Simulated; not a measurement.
# C₂H₆FNSn: a spread of methods and bases

Aim: run C₂H₆FNSn under a spread of inputs, and see what each costs and gives.

The runs use an electronic-structure code, Gaussian basis; the settings change from run to run.

### 1 The molecule

The structure was relaxed beforehand with PBE0-D4 in a triple-zeta def2 set. Sn takes a core potential in def2 sets; no spin-orbit term is included.

SMILES `C[N](C)[Sn][F]`, 11 atoms, charge 0, spin multiplicity 1.

Atoms are counted from 1 here; the program's logs count them from 0.

Bond lengths: C1–N2 1.441 Å, C1–H6 1.090 Å, C1–H7 1.099 Å, C1–H8 1.099 Å, N2–C3 1.439 Å, N2–Sn4 2.018 Å, C3–H9 1.099 Å, C3–H10 1.095 Å, C3–H11 1.099 Å, Sn4–F5 1.957 Å. Angles: N2–C1–H6 110.2°, N2–C1–H7 111.2°, N2–C1–H8 111.2°, H6–C1–H7 108.5°, H6–C1–H8 108.5°, H7–C1–H8 107.2°, C1–N2–C3 113.5°, C1–N2–Sn4 125.3°, C3–N2–Sn4 121.2°, N2–C3–H9 111.7°, N2–C3–H10 110.9°, N2–C3–H11 111.7°, H9–C3–H10 107.6°, H9–C3–H11 107.2°, H10–C3–H11 107.6°, N2–Sn4–F5 93.6°.

Geometry (Å):

```xyz
11
charge 0, multiplicity 1
C    -0.96558   -0.04580    0.61434
N     0.17790    0.19082   -0.22952
C     1.17187   -0.84721   -0.15327
Sn    0.43214    1.79494   -1.42721
F    -1.27780    2.59971   -0.91946
H    -1.68214    0.77009    0.51553
H    -0.66995   -0.12467    1.67024
H    -1.46834   -0.98613    0.34681
H     1.56257   -0.96085    0.86794
H     2.02036   -0.62558   -0.80945
H     0.76427   -1.82242   -0.45535
```

### 2 wB97M-V/def2-mTZVPP

This run has atoms shaken by 0.03 Å, finite nuclei, a point charge of 2.00 e beside it.

Contents of in.yaml:

```yaml
crystal:
  periodic: [false, false, false]
  atoms:
    - {symbol: C, position_ang: [-0.967221, -0.032874, 0.618096]}
    - {symbol: N, position_ang: [0.180298, 0.152450, -0.216144]}
    - {symbol: C, position_ang: [1.136875, -0.822599, -0.184968]}
    - {symbol: Sn, position_ang: [0.460898, 1.751891, -1.424674]}
    - {symbol: F, position_ang: [-1.291699, 2.621650, -0.905438]}
    - {symbol: H, position_ang: [-1.689202, 0.830384, 0.564772]}
    - {symbol: H, position_ang: [-0.687368, -0.096567, 1.697396]}
    - {symbol: H, position_ang: [-1.461690, -0.937796, 0.319922]}
    - {symbol: H, position_ang: [1.533218, -0.949530, 0.849780]}
    - {symbol: H, position_ang: [1.999101, -0.612987, -0.837576]}
    - {symbol: H, position_ang: [0.822546, -1.851769, -0.428139]}
basis:
  gaussian: {orbitals: def2-mTZVPP, nuclear_model: gaussian, point_charges: [{charge: 2.00, position_ang: [5.097, -0.569, 0.121]}]}
hamiltonian: {xc: {name: wB97M-V}}
```

On the command line:

```sh
$ dft run in.yaml --threads 4 --pin off --events-out ev --progress --plain --max-ram 10444MiB
```

Output (excerpt; [...] marks lines left out):

```text
Functional definition: wB97M-V
  name "wB97M-V"
  cite "Mardirossian & Head-Gordon, J. Chem. Phys. 144, 214110 (2016) doi:10.1063/1.4952647"
  cite "Becke, J. Chem. Phys. 107, 8554 (1997) doi:10.1063/1.475007"
  cite "Vydrov & Van Voorhis, J. Chem. Phys. 133, 244103 (2010) doi:10.1063/1.3521275"
  # Of w^i u^j: cxij and so on, Table III.
[...]
  gx(w, u) = 1 - cx + cx01*u + cx10*w
  gss(w, u) = css00 + css04*u^4 + css10*w + css20*w^2 + css43*w^4*u^3
  gos(w, u) = cos00 + cos10*w + (cos20 + cos21*u)*w^2 + (cos60 + cos61*u)*w^6
[...]
      + integral(e_c_pw_mod_opposite_spin*gos(b97_w_opposite, b97_u_opposite)) + vv10(b, c)
1413 factors; their error is unknown
349 factors; integrals over basis functions are off by at most 6.1e-6 eV
[...]
mean field -12210.01746936 eV, -448.7098657520 hartree, gradient 7.8e-5 eV, S^2 0.000000; 0 other end points of the search recorded, 0 dependent functions left out
reference -12210.01752577 eV, -448.7098678251 hartree; 28, 28 occupied and 124, 124 virtual orbitals, 1413 factors
Total energy: -12210.01752577 eV, -448.7098678251 hartree
```

Wall time 6.5 s (4 threads of Arm Neoverse V1, shared host).

### 3 wB97M-V/def2-SVPD

Options: atoms shaken by 0.03 Å, relativity set to scalar, the search for lower states set to light.

Contents of in.yaml:

```yaml
crystal:
  periodic: [false, false, false]
  atoms:
    - {symbol: C, position_ang: [-0.946791, -0.094308, 0.598620]}
    - {symbol: N, position_ang: [0.171657, 0.200142, -0.260359]}
    - {symbol: C, position_ang: [1.175430, -0.849986, -0.170316]}
    - {symbol: Sn, position_ang: [0.367929, 1.837754, -1.387395]}
    - {symbol: F, position_ang: [-1.313273, 2.592633, -0.867272]}
    - {symbol: H, position_ang: [-1.674171, 0.751114, 0.490681]}
    - {symbol: H, position_ang: [-0.700574, -0.108069, 1.652348]}
    - {symbol: H, position_ang: [-1.486590, -1.026619, 0.279283]}
    - {symbol: H, position_ang: [1.582896, -0.989610, 0.871620]}
    - {symbol: H, position_ang: [2.004340, -0.657080, -0.807674]}
    - {symbol: H, position_ang: [0.743136, -1.824131, -0.427884]}
basis:
  gaussian: {orbitals: def2-SVPD}
hamiltonian: {xc: {name: wB97M-V}, pseudopotentials: {relativity: scalar}}
scf: {lower_state_search: light}
output: {forces: true}
```

The command is unchanged.

Output (excerpt; [...] marks lines left out):

```text
Functional definition: wB97M-V
  name "wB97M-V"
  cite "Mardirossian & Head-Gordon, J. Chem. Phys. 144, 214110 (2016) doi:10.1063/1.4952647"
  cite "Becke, J. Chem. Phys. 107, 8554 (1997) doi:10.1063/1.475007"
  cite "Vydrov & Van Voorhis, J. Chem. Phys. 133, 244103 (2010) doi:10.1063/1.3521275"
  # Of w^i u^j: cxij and so on, Table III.
[...]
  gx(w, u) = 1 - cx + cx01*u + cx10*w
  gss(w, u) = css00 + css04*u^4 + css10*w + css20*w^2 + css43*w^4*u^3
  gos(w, u) = cos00 + cos10*w + (cos20 + cos21*u)*w^2 + (cos60 + cos61*u)*w^6
[...]
      + integral(e_c_pw_mod_opposite_spin*gos(b97_w_opposite, b97_u_opposite)) + vv10(b, c)
1464 factors; their error is unknown
562 factors; integrals over basis functions are off by at most 1.5e-5 eV
[...]
Atom 1 at     0.171657     0.200142    -0.260359 Å, force     0.420756    -1.174128     0.817947 eV/Å
Atom 2 at     1.175430    -0.849986    -0.170316 Å, force    -0.603955    -0.071382     1.253691 eV/Å
Atom 3 at     0.367929     1.837754    -1.387395 Å, force     1.728142    -0.105818    -0.960200 eV/Å
Atom 4 at    -1.313273     2.592633    -0.867272 Å, force    -1.515199     0.600711     0.518466 eV/Å
Atom 5 at    -1.674171     0.751114     0.490681 Å, force     0.240787    -0.623768     0.087952 eV/Å
Atom 6 at    -0.700574    -0.108069     1.652348 Å, force     0.392303    -0.398711     0.611221 eV/Å
Atom 7 at    -1.486590    -1.026619     0.279283 Å, force     0.447931     0.380706     0.386845 eV/Å
Atom 8 at     1.582896    -0.989610     0.871620 Å, force    -0.313119     0.333994    -0.548677 eV/Å
Atom 9 at     2.004340    -0.657080    -0.807674 Å, force     1.000869     0.212566    -0.846826 eV/Å
Atom 10 at     0.743136    -1.824131    -0.427884 Å, force    -0.082741    -0.183209    -0.228056 eV/Å
Dipole moment:     0.448122    -0.328073    -0.045056 e Å
```

Run time: 9.5 s. Hardware: 4 threads of Arm Neoverse V1, shared host; peak memory 0.64 GiB.

Largest force 2.279 eV/Å, dipole 2.68 D.

### 4 B3LYP/def2-SVP

Options: multiplicity 3, coordinates scaled by 1.12, density fitting with def2-universal-jkfit, D3(BJ) dispersion.

Contents of in.yaml:

```yaml
crystal:
  periodic: [false, false, false]
  atoms:
    - {symbol: C, position_ang: [-1.081448, -0.051299, 0.688056]}
    - {symbol: N, position_ang: [0.199251, 0.213724, -0.257059]}
    - {symbol: C, position_ang: [1.312497, -0.948877, -0.171667]}
    - {symbol: Sn, position_ang: [0.483994, 2.010335, -1.598469]}
    - {symbol: F, position_ang: [-1.431139, 2.911675, -1.029798]}
    - {symbol: H, position_ang: [-1.883994, 0.862499, 0.577399]}
    - {symbol: H, position_ang: [-0.750342, -0.139631, 1.870672]}
    - {symbol: H, position_ang: [-1.644546, -1.104464, 0.388423]}
    - {symbol: H, position_ang: [1.750076, -1.076156, 0.972095]}
    - {symbol: H, position_ang: [2.262804, -0.700645, -0.906585]}
    - {symbol: H, position_ang: [0.855981, -2.041115, -0.509993]}
basis:
  gaussian: {orbitals: def2-SVP, fitting: {mean_field: def2-universal-jkfit}}
magnetization: {spin_polarized: true, initial_magnetization: 2}
hamiltonian: {xc: {name: B3LYP}, dispersion: d3bj}
output: {forces: true}
```

Launched as before.

Output (excerpt; [...] marks lines left out):

```text
Functional definition: B3LYP
  name "B3LYP"
  cite "Stephens, Devlin, Chabalowski & Frisch, J. Phys. Chem. 98, 11623 (1994) doi:10.1021/j100096a001"
  cite "Becke, Phys. Rev. A 38, 3098 (1988) doi:10.1103/PhysRevA.38.3098"
  cite "Lee, Yang & Parr, Phys. Rev. B 37, 785 (1988) doi:10.1103/PhysRevB.37.785"
  cite "Vosko, Wilk & Nusair, Can. J. Phys. 58, 1200 (1980) doi:10.1139/p80-159"
[...]
630 factors; integrals over basis functions are off by at most 3.3e-1 eV
[...]
mean field -12203.91947197 eV, -448.4857684813 hartree, gradient 2.8e-5 eV, S^2 2.008365; 2 other end points of the search recorded, 0 dependent functions left out
[...]
reference -12203.91973415 eV, -448.4857781162 hartree; 29, 27 occupied and 83, 85 virtual orbitals, 630 factors
Total energy: -12204.31332363 eV, -448.5002422626 hartree
Atom 0 at    -1.081448    -0.051299     0.688056 Å, force    -0.231466    -0.014387     0.149163 eV/Å
Atom 1 at     0.199251     0.213724    -0.257059 Å, force    -0.688931    -4.330011     3.234756 eV/Å
Atom 2 at     1.312497    -0.948877    -0.171667 Å, force     0.189400    -0.184341     0.005620 eV/Å
Atom 3 at     0.483994     2.010335    -1.598469 Å, force    -1.413801     2.085285    -0.504583 eV/Å
Atom 4 at    -1.431139     2.911675    -1.029798 Å, force     1.747484    -1.186782    -0.281685 eV/Å
Atom 5 at    -1.883994     0.862499     0.577399 Å, force     2.279312    -2.006848    -0.068803 eV/Å
Atom 6 at    -0.750342    -0.139631     1.870672 Å, force    -0.531741     0.212185    -2.945146 eV/Å
Atom 7 at    -1.644546    -1.104464     0.388423 Å, force     1.579357     2.490014     0.554175 eV/Å
Atom 8 at     1.750076    -1.076156     0.972095 Å, force    -1.266249     0.498787    -2.701631 eV/Å
Atom 9 at     2.262804    -0.700645    -0.906585 Å, force    -2.516690    -0.350154     1.746279 eV/Å
Atom 10 at     0.855981    -2.041115    -0.509993 Å, force     0.853325     2.786252     0.811855 eV/Å
Dipole moment:     0.509002    -1.338926     0.564576 e Å
```

Wall time 2.7 s (4 threads of Arm Neoverse V1, shared host).

Largest force 5.449 eV/Å, dipole 7.40 D, ⟨S²⟩ 2.008.

### 5 r2SCAN0/def2-mTZVPP

Contents of in.yaml:

```yaml
crystal:
  periodic: [false, false, false]
  atoms:
    - {symbol: C, position_ang: [-0.965579, -0.045803, 0.614336]}
    - {symbol: N, position_ang: [0.177903, 0.190825, -0.229517]}
    - {symbol: C, position_ang: [1.171873, -0.847212, -0.153274]}
    - {symbol: Sn, position_ang: [0.432137, 1.794942, -1.427205]}
    - {symbol: F, position_ang: [-1.277803, 2.599710, -0.919463]}
    - {symbol: H, position_ang: [-1.682138, 0.770088, 0.515535]}
    - {symbol: H, position_ang: [-0.669948, -0.124670, 1.670243]}
    - {symbol: H, position_ang: [-1.468344, -0.986129, 0.346806]}
    - {symbol: H, position_ang: [1.562568, -0.960853, 0.867942]}
    - {symbol: H, position_ang: [2.020361, -0.625576, -0.809451]}
    - {symbol: H, position_ang: [0.764269, -1.822424, -0.455351]}
basis:
  gaussian: {orbitals: def2-mTZVPP}
hamiltonian: {xc: {name: r2SCAN0}}
output: {forces: true}
```

The command is unchanged.

Output (excerpt; [...] marks lines left out):

```text
Functional definition: r2SCAN0
  name "r2SCAN0"
  cite "Bursch, Neugebauer, Ehlert & Grimme, J. Chem. Phys. 156, 134105 (2022) doi:10.1063/5.0086040"
  cite "Furness, Kaplan, Ning, Perdew & Sun, J. Phys. Chem. Lett. 11, 8208 (2020) doi:10.1021/acs.jpclett.0c02405"
  cite "Furness, Kaplan, Ning, Perdew & Sun, J. Phys. Chem. Lett. 11, 9248 (2020) doi:10.1021/acs.jpclett.0c03077"
  parent r2scan
[...]
1497 factors; integrals over basis functions are off by at most 1.3e-3 eV
[...]
mean field -12211.19862492 eV, -448.7532724180 hartree, gradient 1.2e-5 eV, S^2 0.000000; 0 other end points of the search recorded, 0 dependent functions left out
[...]
reference -12211.19863531 eV, -448.7532727998 hartree; 28, 28 occupied and 124, 124 virtual orbitals, 1497 factors
Total energy: -12211.19863531 eV, -448.7532727998 hartree
[...]
Atom 1 at     0.177903     0.190825    -0.229517 Å, force    -0.026666     0.016234     0.005713 eV/Å
Atom 2 at     1.171873    -0.847212    -0.153274 Å, force     0.100086    -0.129297     0.023643 eV/Å
Atom 3 at     0.432137     1.794942    -1.427205 Å, force     0.133705    -0.030884    -0.060509 eV/Å
Atom 4 at    -1.277803     2.599710    -0.919463 Å, force    -0.105949     0.014478     0.054443 eV/Å
Atom 5 at    -1.682138     0.770088     0.515535 Å, force     0.100098    -0.088184    -0.003021 eV/Å
Atom 6 at    -0.669948    -0.124670     1.670243 Å, force    -0.021696     0.014671    -0.134863 eV/Å
Atom 7 at    -1.468344    -0.986129     0.346806 Å, force     0.071745     0.115443     0.019992 eV/Å
Atom 8 at     1.562568    -0.960853     0.867942 Å, force    -0.054932     0.028509    -0.123952 eV/Å
Atom 9 at     2.020361    -0.625576    -0.809451 Å, force    -0.109881    -0.019744     0.079186 eV/Å
Atom 10 at     0.764269    -1.822424    -0.455351 Å, force     0.038580     0.129222     0.031018 eV/Å
Dipole moment:     0.454745    -0.388215    -0.021621 e Å
```

It took 4.6 s on 4 threads of Arm Neoverse V1, shared host.

Largest force 0.173 eV/Å, dipole 2.87 D.

### 6 HSE06/def2-TZVP

This run has atoms shaken by 0.03 Å, finite nuclei, D3(BJ) with three-body dispersion, high accuracy.

Contents of in.yaml:

```yaml
crystal:
  periodic: [false, false, false]
  atoms:
    - {symbol: C, position_ang: [-0.998155, -0.018449, 0.582998]}
    - {symbol: N, position_ang: [0.165227, 0.204411, -0.226124]}
    - {symbol: C, position_ang: [1.202931, -0.837135, -0.109421]}
    - {symbol: Sn, position_ang: [0.374560, 1.814222, -1.366916]}
    - {symbol: F, position_ang: [-1.228480, 2.575215, -0.926724]}
    - {symbol: H, position_ang: [-1.721300, 0.721132, 0.569262]}
    - {symbol: H, position_ang: [-0.646693, -0.147887, 1.660362]}
    - {symbol: H, position_ang: [-1.453073, -1.028419, 0.302651]}
    - {symbol: H, position_ang: [1.563934, -0.981484, 0.935470]}
    - {symbol: H, position_ang: [2.069568, -0.607184, -0.799600]}
    - {symbol: H, position_ang: [0.781567, -1.811486, -0.456042]}
basis:
  gaussian: {orbitals: def2-TZVP, nuclear_model: gaussian}
hamiltonian: {xc: {name: HSE06}, dispersion: d3bjatm}
accuracy: high
output: {forces: true}
```

Launched as before.

Output (excerpt; [...] marks lines left out):

```text
Functional definition: HSE06
  name "HSE06"
  cite "Heyd, Scuseria & Ernzerhof, J. Chem. Phys. 118, 8207 (2003) doi:10.1063/1.1564060"
  cite "Krukau, Vydrov, Izmaylov & Scuseria, J. Chem. Phys. 125, 224106 (2006) doi:10.1063/1.2404663"
  cite "Heyd & Scuseria, J. Chem. Phys. 120, 7274 (2004) doi:10.1063/1.1668634"
  cite "Ernzerhof & Perdew, J. Chem. Phys. 109, 3313 (1998) doi:10.1063/1.476928"
  cite "Perdew, Burke & Ernzerhof, Phys. Rev. Lett. 77, 3865 (1996) doi:10.1103/PhysRevLett.77.3865"
  parent pbe
[...]
  # The whole range is PBE's own exchange, as in plane waves. The composition of these papers is wPBEh.
[...]
4028 factors; integrals over basis functions are off by at most 4.6e-9 eV
123 factors; integrals over basis functions are off by at most 1.1e-9 eV
[...]
Atom 1 at     0.165227     0.204411    -0.226124 Å, force     0.551686    -0.561362     0.327956 eV/Å
Atom 2 at     1.202931    -0.837135    -0.109421 Å, force    -0.391433     0.165761    -0.763416 eV/Å
Atom 3 at     0.374560     1.814222    -1.366916 Å, force     3.416160    -0.718806    -1.492367 eV/Å
Atom 4 at    -1.228480     2.575215    -0.926724 Å, force    -3.097022     1.353963     0.906392 eV/Å
Atom 5 at    -1.721300     0.721132     0.569262 Å, force    -1.307656     1.664749    -0.405757 eV/Å
Atom 6 at    -0.646693    -0.147887     1.660362 Å, force    -0.588033     0.127538    -0.892998 eV/Å
Atom 7 at    -1.453073    -1.028419     0.302651 Å, force     0.189893     1.108333     0.337045 eV/Å
Atom 8 at     1.563934    -0.981484     0.935470 Å, force    -0.155031     0.245490    -0.540678 eV/Å
Atom 9 at     2.069568    -0.607184    -0.799600 Å, force    -0.802121    -0.114794     0.843418 eV/Å
Atom 10 at     0.781567    -1.811486    -0.456042 Å, force     0.264024     0.398953     0.268656 eV/Å
Dipole moment:     0.321797    -0.319447     0.025214 e Å
```

It took 18 s on 4 threads of Arm Neoverse V1, shared host; peak memory 1.4 GiB.

Largest force 4.376 eV/Å, dipole 2.18 D.

### 7 CCSDT/STO-3G

This run has multiplicity 3, atoms shaken by 0.15 Å.

Contents of in.yaml:

```yaml
crystal:
  periodic: [false, false, false]
  atoms:
    - {symbol: C, position_ang: [-0.844371, -0.142131, 0.471087]}
    - {symbol: N, position_ang: [0.134077, 0.254658, -0.173293]}
    - {symbol: C, position_ang: [1.104032, -0.776511, -0.214835]}
    - {symbol: Sn, position_ang: [0.201946, 1.409254, -1.453316]}
    - {symbol: F, position_ang: [-1.172135, 2.442531, -1.093389]}
    - {symbol: H, position_ang: [-1.743154, 0.728649, 0.254669]}
    - {symbol: H, position_ang: [-0.878800, -0.255572, 1.635656]}
    - {symbol: H, position_ang: [-1.489230, -1.159597, 0.081235]}
    - {symbol: H, position_ang: [1.554246, -0.967614, 1.010352]}
    - {symbol: H, position_ang: [1.985667, -0.655333, -0.744464]}
    - {symbol: H, position_ang: [1.199611, -1.983092, -0.297267]}
basis:
  gaussian: {orbitals: STO-3G}
magnetization: {spin_polarized: true, initial_magnetization: 2}
hamiltonian: {xc: {name: HF}}
correlation: {method: ccsdt}
```

Same command.

Output (excerpt; [...] marks lines left out):

```text
Functional definition: HF
  name "HF"
  cite "Fock, Z. Phys. 61, 126 (1930) doi:10.1007/BF01340294"
  parent pbe
[...]
1100 factors; integrals over basis functions are off by at most 5.9e-8 eV
[...]
mean field -168521.45448933 eV, -6193.0492245384 hartree, gradient 4.7e-6 eV, S^2 2.003207; 3 other end points of the search recorded, 0 dependent functions left out
determinant -168521.45448933 eV, -6193.0492245384 hartree, with singles and doubles -168528.71236572 eV, -6193.3159465762 hartree
determinant -168518.35252772 eV, -6192.9352295518 hartree, with singles and doubles -168525.66152514 eV, -6193.2038302526 hartree
determinant -168518.06547638 eV, -6192.9246806097 hartree, with singles and doubles -168525.10070022 eV, -6193.1832203172 hartree
22 core orbitals not correlated: weight in the atoms' cores, before any rotation towards them, 1.000 or more for the frozen orbitals, at most 0.000 for the correlated occupied ones
reference -168521.45448933 eV, -6193.0492245384 hartree; 21, 19 occupied and 10, 12 virtual orbitals, 1100 factors
second order -5.58857080 eV of doubles, -0.00000000 eV of singles
cycle   1  -6.57597835 eV  change   -9.9e-1 eV  update   1.1e-1
[...]
cycle  19  -7.44070728 eV  change   -2.0e-6 eV  update   1.8e-6
Total energy: -168528.89519661 eV, -6193.3226654873 hartree
```

Run time: 19 s. Hardware: 4 threads of Arm Neoverse V1, shared host.

⟨S²⟩ 2.003, T1 0.013.

### 8 All runs side by side

```
              level  charge  multiplicity              geometry  functions  energy (eV)   time
wB97M-V/def2-mTZVPP       0             1  shaken, point charge        152   -12210.018  6.5 s
  wB97M-V/def2-SVPD       0             1                shaken        163   -12206.676  9.5 s
     B3LYP/def2-SVP       0             3                scaled        112   -12204.313  2.7 s
r2SCAN0/def2-mTZVPP       0             1               relaxed        152   -12211.199  4.6 s
    HSE06/def2-TZVP       0             1                shaken        210   -12206.778   18 s
       CCSDT/STO-3G       0             3                shaken         53  -168528.895   19 s
```

### 9 Outcome

```
quantity                  value
    runs                      6
quickest  B3LYP/def2-SVP, 2.7 s
 slowest     CCSDT/STO-3G, 19 s
```

The runs differ in state or geometry as well as level, so their energies can't be set against each other. Run time spans a factor of 7, from B3LYP/def2-SVP to CCSDT/STO-3G. The jobs differ in tasks and options as well as level. At the PBE0-D4/def2-TZVP geometry and in the same state, runs without warnings or point charges leave forces up to 0.17 eV/Å (r2SCAN0/def2-mTZVPP), against 4.4 eV/Å where the atoms were moved.
